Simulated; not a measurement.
**MoSOF₂: single points with varied inputs**

How do the results and run time of MoSOF₂ respond when the settings are drawn wide?

Computed with an electronic-structure code, Gaussian basis. Level: the settings change from run to run.

**1. The relaxed structure**

The geometry comes from an earlier relaxation with PBE0-D4/def2-TZVP; it is a stationary point. Mo takes a core potential in def2 sets; no spin-orbit term is included.

SMILES `[O]=[Mo]([F])([F])=[S]`, 5 atoms, charge 0, spin multiplicity 1.

Atoms are counted from 1 here; the program's logs count them from 0.

Bond lengths: O1–Mo2 1.659 Å, Mo2–F3 1.833 Å, Mo2–F4 1.833 Å, Mo2–S5 2.095 Å. Angles: O1–Mo2–F3 109.6°, O1–Mo2–F4 109.6°, O1–Mo2–S5 107.2°, F3–Mo2–F4 112.2°, F3–Mo2–S5 109.1°, F4–Mo2–S5 109.1°.

**2. PBEsol/def2-TZVPP**

Options: atoms shaken by 0.03 Å, high accuracy.

Input file in.yaml:

```yaml
crystal:
  periodic: [false, false, false]
  atoms:
    - {symbol: O, position_ang: [0.529999, -0.874761, 1.270103]}
    - {symbol: Mo, position_ang: [-0.075756, -0.046943, 0.016931]}
    - {symbol: F, position_ang: [-1.375134, 0.981914, 0.627523]}
    - {symbol: F, position_ang: [-0.602225, -1.231023, -1.263223]}
    - {symbol: S, position_ang: [1.503616, 1.163734, -0.691262]}
basis:
  gaussian: {orbitals: def2-TZVPP}
hamiltonian: {xc: {name: PBEsol}}
accuracy: high
```

Run with:

```bash
$ dft run in.yaml --threads 4 --pin off --events-out ev --progress --plain --max-ram 10444MiB
```

The log of the run:

```text
Functional definition: PBEsol
  name "PBEsol"
  cite "Perdew et al., Phys. Rev. Lett. 100, 136406 (2008) doi:10.1103/PhysRevLett.100.136406"
  cite "Perdew, Burke & Ernzerhof, Phys. Rev. Lett. 77, 3865 (1996) doi:10.1103/PhysRevLett.77.3865"
  parent pbesol
  exchange = pbesol_x
  correlation = pbesol_c
3178 factors; integrals over basis functions are off by at most 1.5e-8 eV
mean field evaluation 1: about -20118.1602 eV, gradient 8.2e1 eV
mean field evaluation 2: about -19943.3202 eV, gradient 2.8e2 eV
mean field evaluation 4: about -20122.0487 eV, gradient 5.5e1 eV
mean field evaluation 8: about -20128.6241 eV, gradient 2.6e0 eV
mean field evaluation 16: about -20128.6346 eV, gradient 3.6e-3 eV
mean field -20128.63455260 eV, -739.7136761294 hartree, gradient 3.1e-8 eV, S^2 0.000000; 0 other end points of the search recorded, 0 dependent functions left out
reference -20128.63455895 eV, -739.7136763630 hartree; 28, 28 occupied and 163, 163 virtual orbitals, 3178 factors
Total energy: -20128.63455895 eV, -739.7136763630 hartree
```

It took 3.8 s on 4 threads of Intel Xeon 6975P-C, shared host; peak memory 0.81 GiB.

**3. revPBE/STO-3G**

Options: unrestricted orbitals, atoms shaken by 0.08 Å, D4 dispersion.

Input file in.yaml:

```yaml
crystal:
  periodic: [false, false, false]
  atoms:
    - {symbol: O, position_ang: [0.530570, -0.970341, 1.311593]}
    - {symbol: Mo, position_ang: [-0.046154, -0.122949, 0.131103]}
    - {symbol: F, position_ang: [-1.413264, 1.038246, 0.706599]}
    - {symbol: F, position_ang: [-0.616086, -1.078605, -1.332331]}
    - {symbol: S, position_ang: [1.485845, 1.045155, -0.770458]}
basis:
  gaussian: {orbitals: STO-3G}
magnetization: {spin_polarized: true, initial_magnetization: 0}
hamiltonian: {xc: {name: revPBE}, dispersion: d4}
output: {forces: true}
```

Launched as before.

The log of the run (excerpt; [...] marks lines left out):

```text
Functional definition: revPBE
  name "revPBE"
  cite "Zhang & Yang, Phys. Rev. Lett. 80, 890 (1998) doi:10.1103/PhysRevLett.80.890"
  cite "Perdew, Burke & Ernzerhof, Phys. Rev. Lett. 77, 3865 (1996) doi:10.1103/PhysRevLett.77.3865"
[...]
650 factors; integrals over basis functions are off by at most 2.7e-4 eV
[...]
mean field -125237.89678040 eV, -4602.4078173844 hartree, gradient 2.7e-5 eV, S^2 0.000000; 0 other end points of the search recorded, 0 dependent functions left out
[...]
reference -125237.89680217 eV, -4602.4078181845 hartree; 42, 42 occupied and 9, 9 virtual orbitals, 650 factors
Total energy: -125238.29263907 eV, -4602.4223649223 hartree
Atom 0 at     0.530570    -0.970341     1.311593 Å, force     3.690855    -5.548606     7.356292 eV/Å
Atom 1 at    -0.046154    -0.122949     0.131103 Å, force    -5.164289     8.092781    -9.666740 eV/Å
Atom 2 at    -1.413264     1.038246     0.706599 Å, force     2.141655    -1.918359    -0.656208 eV/Å
Atom 3 at    -0.616086    -1.078605    -1.332331 Å, force     0.250736     0.198682     1.728641 eV/Å
Atom 4 at     1.485845     1.045155    -0.770458 Å, force    -0.918956    -0.824499     1.238016 eV/Å
Dipole moment:    -0.286686    -0.150203     0.046661 e Å
```

It took 0.6 s on 4 threads of Intel Xeon 6975P-C, shared host.

Largest force 13.624 eV/Å, dipole 1.57 D, ⟨S²⟩ 0.000.

**4. SPW92/def2-SVP**

This run has atoms shaken by 0.08 Å, a grid of angular degree 47, a point charge of 1.00 e beside it.

Input file in.yaml:

```yaml
crystal:
  periodic: [false, false, false]
  atoms:
    - {symbol: O, position_ang: [0.608230, -0.956760, 1.297957]}
    - {symbol: Mo, position_ang: [-0.108006, -0.153857, -0.014118]}
    - {symbol: F, position_ang: [-1.504233, 0.939772, 0.631234]}
    - {symbol: F, position_ang: [-0.634779, -1.183959, -1.317850]}
    - {symbol: S, position_ang: [1.604665, 1.105298, -0.697985]}
basis:
  gaussian: {orbitals: def2-SVP, final_grid: {core_spheres: 20, valence_spheres: 16, degree: 47}, point_charges: [{charge: 1.00, position_ang: [5.590, -0.737, -0.418]}]}
hamiltonian: {xc: {name: SPW92}}
```

Same command.

The log of the run:

```text
Functional definition: SPW92
  name "SPW92"
  cite "Dirac, Proc. Camb. Phil. Soc. 26, 376 (1930) doi:10.1017/S0305004100016108"
  cite "Slater, Phys. Rev. 81, 385 (1951) doi:10.1103/PhysRev.81.385"
  cite "Perdew & Wang, Phys. Rev. B 45, 13244 (1992) doi:10.1103/PhysRevB.45.13244"
  exchange = slater_x
  correlation = pw_c
947 factors; their error is unknown
mean field evaluation 1: about -20066.6976 eV, gradient 8.2e1 eV
mean field evaluation 2: about -19759.7523 eV, gradient 3.0e2 eV
mean field evaluation 4: about -20073.9006 eV, gradient 4.7e1 eV
mean field evaluation 8: about -20079.0151 eV, gradient 7.2e0 eV
mean field evaluation 16: about -20079.0773 eV, gradient 9.1e-2 eV
mean field -20079.07732996 eV, -737.8924817888 hartree, gradient 6.5e-5 eV, S^2 0.000000; 0 other end points of the search recorded, 0 dependent functions left out
reference -20079.07739414 eV, -737.8924841472 hartree; 28, 28 occupied and 63, 63 virtual orbitals, 947 factors
Total energy: -20079.07739414 eV, -737.8924841472 hartree
```

It took 0.4 s on 4 threads of Intel Xeon 6975P-C, shared host.

**5. PBE/def2-TZVPP**

This run has atoms shaken by 0.15 Å, D3(BJ) dispersion.

Input file in.yaml:

```yaml
crystal:
  periodic: [false, false, false]
  atoms:
    - {symbol: O, position_ang: [0.324772, -0.936106, 1.335605]}
    - {symbol: Mo, position_ang: [-0.130833, 0.097656, -0.320122]}
    - {symbol: F, position_ang: [-1.507165, 1.301706, 0.683055]}
    - {symbol: F, position_ang: [-0.567037, -0.935062, -1.149932]}
    - {symbol: S, position_ang: [1.475761, 1.027621, -0.556666]}
basis:
  gaussian: {orbitals: def2-TZVPP}
hamiltonian: {xc: {name: PBE}, dispersion: d3bj}
output: {forces: true}
```

Launched as before.

The log of the run (excerpt; [...] marks lines left out):

```text
Functional definition: PBE
  name "PBE"
  cite "Perdew, Burke & Ernzerhof, Phys. Rev. Lett. 77, 3865 (1996) doi:10.1103/PhysRevLett.77.3865"
  parent pbe
[...]
1046 factors; their error is unknown
[...]
mean field -20160.57215823 eV, -740.8873614883 hartree, gradient 8.2e-6 eV, S^2 0.000000; 0 other end points of the search recorded, 0 dependent functions left out
[...]
reference -20160.57222747 eV, -740.8873640329 hartree; 28, 28 occupied and 163, 163 virtual orbitals, 1046 factors
Total energy: -20160.70604405 eV, -740.8922817016 hartree
Atom 0 at     0.324772    -0.936106     1.335605 Å, force    -1.315734     2.752314    -5.149610 eV/Å
Atom 1 at    -0.130833     0.097656    -0.320122 Å, force     1.369727    24.803460    38.245729 eV/Å
Atom 2 at    -1.507165     1.301706     0.683055 Å, force     1.674332    -1.368991    -2.102178 eV/Å
Atom 3 at    -0.567037    -0.935062    -1.149932 Å, force   -12.638684   -32.067761   -27.734340 eV/Å
Atom 4 at     1.475761     1.027621    -0.556666 Å, force    10.910358     5.880978    -3.259601 eV/Å
Dipole moment:    -0.042581    -0.167940    -1.064393 e Å
```

Run time: 1.1 s. Hardware: 4 threads of Intel Xeon 6975P-C, shared host; peak memory 0.25 GiB.

Largest force 45.605 eV/Å, dipole 5.18 D.

**6. HSE06/x2c-TZVPPall**

This run has multiplicity 3, atoms shaken by 0.15 Å, relativity set to scalar.

Input file in.yaml:

```yaml
crystal:
  periodic: [false, false, false]
  atoms:
    - {symbol: O, position_ang: [0.629445, -1.023071, 1.124970]}
    - {symbol: Mo, position_ang: [-0.033901, -0.055940, 0.131967]}
    - {symbol: F, position_ang: [-1.408752, 0.953836, 0.425192]}
    - {symbol: F, position_ang: [-0.512650, -1.449144, -1.291390]}
    - {symbol: S, position_ang: [1.595693, 1.118184, -0.539254]}
basis:
  gaussian: {orbitals: x2c-TZVPPall}
magnetization: {spin_polarized: true, initial_magnetization: 2}
hamiltonian: {xc: {name: HSE06}, pseudopotentials: {relativity: scalar}}
```

Launched as before.

The log of the run (excerpt; [...] marks lines left out):

```text
Functional definition: HSE06
  name "HSE06"
  cite "Heyd, Scuseria & Ernzerhof, J. Chem. Phys. 118, 8207 (2003) doi:10.1063/1.1564060"
  cite "Krukau, Vydrov, Izmaylov & Scuseria, J. Chem. Phys. 125, 224106 (2006) doi:10.1063/1.2404663"
  cite "Heyd & Scuseria, J. Chem. Phys. 120, 7274 (2004) doi:10.1063/1.1668634"
  cite "Ernzerhof & Perdew, J. Chem. Phys. 109, 3313 (1998) doi:10.1063/1.476928"
  cite "Perdew, Burke & Ernzerhof, Phys. Rev. Lett. 77, 3865 (1996) doi:10.1103/PhysRevLett.77.3865"
  parent pbe
[...]
  # The whole range is PBE's own exchange, as in plane waves. The composition of these papers is wPBEh.
[...]
1379 factors; their error is unknown
79 factors; integrals over basis functions are off by at most 7.6e-6 eV
[...]
mean field -128502.53920057 eV, -4722.3812134716 hartree, gradient 1.0e-5 eV, S^2 2.008738; 6 other end points of the search recorded, 0 dependent functions left out
reference -128502.53926677 eV, -4722.3812159041 hartree; 43, 41 occupied and 171, 173 virtual orbitals, 1379 factors
Total energy: -128502.53926677 eV, -4722.3812159041 hartree
Relativity: scalar
```

Wall time 9.5 s (4 threads of Intel Xeon 6975P-C, shared host); peak memory 1 GiB.

⟨S²⟩ 2.009.

**7. SPW92/def2-SVPD**

Options: atoms shaken by 0.15 Å, density fitting with def2-universal-jkfit, high accuracy, the search for lower states set to off.

Input file in.yaml:

```yaml
crystal:
  periodic: [false, false, false]
  atoms:
    - {symbol: O, position_ang: [0.657333, -0.761910, 1.343860]}
    - {symbol: Mo, position_ang: [-0.100132, 0.085713, -0.145751]}
    - {symbol: F, position_ang: [-1.308116, 0.854812, 0.576365]}
    - {symbol: F, position_ang: [-0.607288, -1.214971, -1.453306]}
    - {symbol: S, position_ang: [1.601941, 1.269999, -0.805993]}
basis:
  gaussian: {orbitals: def2-SVPD, fitting: {mean_field: def2-universal-jkfit}}
hamiltonian: {xc: {name: SPW92}}
accuracy: high
scf: {lower_state_search: off}
output: {forces: true}
```

Same command.

The log of the run (excerpt; [...] marks lines left out):

```text
Functional definition: SPW92
  name "SPW92"
  cite "Dirac, Proc. Camb. Phil. Soc. 26, 376 (1930) doi:10.1017/S0305004100016108"
  cite "Slater, Phys. Rev. 81, 385 (1951) doi:10.1103/PhysRev.81.385"
  cite "Perdew & Wang, Phys. Rev. B 45, 13244 (1992) doi:10.1103/PhysRevB.45.13244"
[...]
614 factors; integrals over basis functions are off by at most 1.7e-1 eV
[...]
mean field -20077.81671120 eV, -737.8461549038 hartree, gradient 5.1e-8 eV, S^2 0.000000; 0 other end points of the search recorded, 0 dependent functions left out
[...]
reference -20077.81671543 eV, -737.8461550592 hartree; 28, 28 occupied and 102, 102 virtual orbitals, 614 factors
Total energy: -20077.81671543 eV, -737.8461550592 hartree
Atom 0 at     0.657333    -0.761910     1.343860 Å, force    -2.670283     2.454910    -5.097698 eV/Å
Atom 1 at    -0.100132     0.085713    -0.145751 Å, force    13.174650   -10.063484    -1.252489 eV/Å
Atom 2 at    -1.308116     0.854812     0.576365 Å, force    -9.221403     6.566217     4.931229 eV/Å
Atom 3 at    -0.607288    -1.214971    -1.453306 Å, force     0.441721     1.424764     1.209683 eV/Å
Atom 4 at     1.601941     1.269999    -0.805993 Å, force    -1.724685    -0.382407     0.209275 eV/Å
Dipole moment:    -0.390307     0.328038    -0.148983 e Å
Checks for a lower state left out: stability, starts, cluster_reference, orbital_swaps, neighbouring_geometries, increment
```

Wall time 0.65 s (4 threads of Intel Xeon 6975P-C, shared host).

Largest force 16.626 eV/Å, dipole 2.55 D.

**8. LC-wPBE/def2-TZVPP**

Input file in.yaml:

```yaml
crystal:
  periodic: [false, false, false]
  atoms:
    - {symbol: O, position_ang: [0.560746, -0.918429, 1.314010]}
    - {symbol: Mo, position_ang: [-0.051208, -0.051708, 0.038602]}
    - {symbol: F, position_ang: [-1.412022, 1.026221, 0.626082]}
    - {symbol: F, position_ang: [-0.597829, -1.202344, -1.279019]}
    - {symbol: S, position_ang: [1.500322, 1.146261, -0.699676]}
basis:
  gaussian: {orbitals: def2-TZVPP}
hamiltonian: {xc: {name: LC-wPBE}}
output: {forces: true}
```

The command is unchanged.

The log of the run (excerpt; [...] marks lines left out):

```text
Functional definition: LC-wPBE
  name "LC-wPBE"
  cite "Vydrov & Scuseria, J. Chem. Phys. 125, 234109 (2006) doi:10.1063/1.2409292"
  cite "Heyd & Scuseria, J. Chem. Phys. 120, 7274 (2004) doi:10.1063/1.1668634"
  cite "Ernzerhof & Perdew, J. Chem. Phys. 109, 3313 (1998) doi:10.1063/1.476928"
  cite "Perdew, Burke & Ernzerhof, Phys. Rev. Lett. 77, 3865 (1996) doi:10.1103/PhysRevLett.77.3865"
  parent pbe
[...]
1046 factors; their error is unknown
294 factors; integrals over basis functions are off by at most 2.0e-5 eV
[...]
mean field -20173.44970814 eV, -741.3606027187 hartree, gradient 3.2e-5 eV, S^2 0.000000; 0 other end points of the search recorded, 0 dependent functions left out
[...]
reference -20173.44970815 eV, -741.3606027190 hartree; 28, 28 occupied and 163, 163 virtual orbitals, 1046 factors
Total energy: -20173.44970815 eV, -741.3606027190 hartree
Atom 0 at     0.560746    -0.918429     1.314010 Å, force    -0.430474     0.559977    -0.839027 eV/Å
Atom 1 at    -0.051208    -0.051708     0.038602 Å, force     0.900793    -0.117547     0.522482 eV/Å
Atom 2 at    -1.412022     1.026221     0.626082 Å, force     0.076196    -0.121534    -0.062663 eV/Å
Atom 3 at    -0.597829    -1.202344    -1.279019 Å, force    -0.003346     0.096182     0.123454 eV/Å
Atom 4 at     1.500322     1.146261    -0.699676 Å, force    -0.543170    -0.417078     0.255755 eV/Å
Dipole moment:    -0.098626     0.031735    -0.079273 e Å
```

It took 1.6 s on 4 threads of Intel Xeon 6975P-C, shared host; peak memory 0.31 GiB.

Largest force 1.097 eV/Å, dipole 0.63 D.

**9. PBE0-DH/x2c-TZVPPall**

This run has charge -1, multiplicity 2.

Edit in.yaml of step 8 so:

```diff
@@ -9,4 +9,6 @@
 basis:
-  gaussian: {orbitals: def2-TZVPP}
-hamiltonian: {xc: {name: LC-wPBE}}
+  gaussian: {orbitals: x2c-TZVPPall}
+total_charge: -1
+magnetization: {spin_polarized: true, initial_magnetization: 1}
+hamiltonian: {xc: {name: PBE0-DH}}
 output: {forces: true}
```

Launched as before.

The log of the run (excerpt; [...] marks lines left out):

```text
Functional definition: PBE0-DH
  name "PBE0-DH"
  cite "Brémond & Adamo, J. Chem. Phys. 135, 024106 (2011) doi:10.1063/1.3604569"
  cite "Perdew, Burke & Ernzerhof, Phys. Rev. Lett. 77, 3865 (1996) doi:10.1103/PhysRevLett.77.3865"
[...]
1454 factors; integrals over basis functions are off by at most 7.3e-4 eV
[...]
mean field -128497.13773335 eV, -4722.1827132125 hartree, gradient 1.7e-6 eV, S^2 0.760549; 6 other end points of the search recorded, 0 dependent functions left out
22 core orbitals not correlated: weight in the atoms' cores, before any rotation towards them, 1.000 or more for the frozen orbitals, at most 0.000 for the correlated occupied ones
reference -128497.13776597 eV, -4722.1827144113 hartree; 21, 20 occupied and 171, 172 virtual orbitals, 1454 factors
second order -50.20746552 eV of doubles, -0.00000000 eV of singles
[...]
Total energy: -128503.41369916 eV, -4722.4133507021 hartree
Relativity: scalar
Atom 0 at     0.560746    -0.918429     1.314010 Å, force     0.096818    -1.469447     1.760315 eV/Å
Atom 1 at    -0.051208    -0.051708     0.038602 Å, force     1.642167     0.217953     0.446863 eV/Å
Atom 2 at    -1.412022     1.026221     0.626082 Å, force    -2.068152     1.210225     0.636343 eV/Å
Atom 3 at    -0.597829    -1.202344    -1.279019 Å, force    -1.084445    -1.482316    -1.665396 eV/Å
Atom 4 at     1.500322     1.146261    -0.699676 Å, force     1.413611     1.523585    -1.178125 eV/Å
Dipole moment:    -0.392589    -0.151266     0.009166 e Å
```

Run time: 38 s. Hardware: 4 threads of Intel Xeon 6975P-C, shared host; peak memory 1.2 GiB.

Largest force 2.479 eV/Å, ⟨S²⟩ 0.761.

**10. r2SCANh/def2-SVPD**

Set apart from the defaults: D4 dispersion.

Edit in.yaml of step 9 so:

```diff
@@ -9,6 +9,4 @@
 basis:
-  gaussian: {orbitals: x2c-TZVPPall}
-total_charge: -1
-magnetization: {spin_polarized: true, initial_magnetization: 1}
-hamiltonian: {xc: {name: PBE0-DH}}
+  gaussian: {orbitals: def2-SVPD}
+hamiltonian: {xc: {name: r2SCANh}, dispersion: d4}
 output: {forces: true}
```

Same command.

The log of the run (excerpt; [...] marks lines left out):

```text
Functional definition: r2SCANh
  name "r2SCANh"
  cite "Bursch, Neugebauer, Ehlert & Grimme, J. Chem. Phys. 156, 134105 (2022) doi:10.1063/5.0086040"
  cite "Furness, Kaplan, Ning, Perdew & Sun, J. Phys. Chem. Lett. 11, 8208 (2020) doi:10.1021/acs.jpclett.0c02405"
  cite "Furness, Kaplan, Ning, Perdew & Sun, J. Phys. Chem. Lett. 11, 9248 (2020) doi:10.1021/acs.jpclett.0c03077"
  parent r2scan
[...]
1131 factors; their error is unknown
[...]
mean field -20164.25685746 eV, -741.0227716875 hartree, gradient 9.8e-6 eV, S^2 0.000000; 0 other end points of the search recorded, 0 dependent functions left out
[...]
reference -20164.25687544 eV, -741.0227723482 hartree; 28, 28 occupied and 102, 102 virtual orbitals, 1131 factors
Total energy: -20164.29335175 eV, -741.0241128280 hartree
Atom 0 at     0.560746    -0.918429     1.314010 Å, force     0.176186    -0.248615     0.366124 eV/Å
Atom 1 at    -0.051208    -0.051708     0.038602 Å, force    -0.189674     0.051799    -0.141656 eV/Å
Atom 2 at    -1.412022     1.026221     0.626082 Å, force    -0.202278     0.160008     0.099394 eV/Å
Atom 3 at    -0.597829    -1.202344    -1.279019 Å, force    -0.077295    -0.182087    -0.193049 eV/Å
Atom 4 at     1.500322     1.146261    -0.699676 Å, force     0.293062     0.218895    -0.130813 eV/Å
Dipole moment:    -0.066885     0.051266    -0.088555 e Å
```

Wall time 1.8 s (4 threads of Intel Xeon 6975P-C, shared host); peak memory 0.37 GiB.

Largest force 0.476 eV/Å, dipole 0.59 D.

**11. All runs side by side**

```
               level  charge  multiplicity              geometry  functions  energy (eV)    time
   PBEsol/def2-TZVPP       0             1                shaken        191   -20128.635   3.8 s
       revPBE/STO-3G       0             1                shaken         51  -125238.293   0.6 s
      SPW92/def2-SVP       0             1  shaken, point charge         91   -20079.077   0.4 s
      PBE/def2-TZVPP       0             1                shaken        191   -20160.706   1.1 s
  HSE06/x2c-TZVPPall       0             3                shaken        214  -128502.539   9.5 s
     SPW92/def2-SVPD       0             1                shaken        130   -20077.817  0.65 s
  LC-wPBE/def2-TZVPP       0             1               relaxed        191   -20173.450   1.6 s
PBE0-DH/x2c-TZVPPall      -1             2               relaxed        214  -128503.414    38 s
   r2SCANh/def2-SVPD       0             1               relaxed        130   -20164.293   1.8 s
```

**12. What came out**

```
                                         quantity                       value
                                             runs                           9
                                         quickest       SPW92/def2-SVP, 0.4 s
                                          slowest  PBE0-DH/x2c-TZVPPall, 38 s
spread of total energies, same state and geometry                      9.2 eV
                  dipole, same state and geometry              0.59 to 0.63 D
```

In words: PBE0-DH/x2c-TZVPPall took 95 times as long as SPW92/def2-SVP. Relativity, where set, shifts totals too. At the PBE0-D4/def2-TZVP geometry and in the same state, other levels leave forces up to 1.10 eV/Å (LC-wPBE/def2-TZVPP), against 45.6 eV/Å where the atoms were moved. The dipole changes by 7 % between the lowest and highest value.
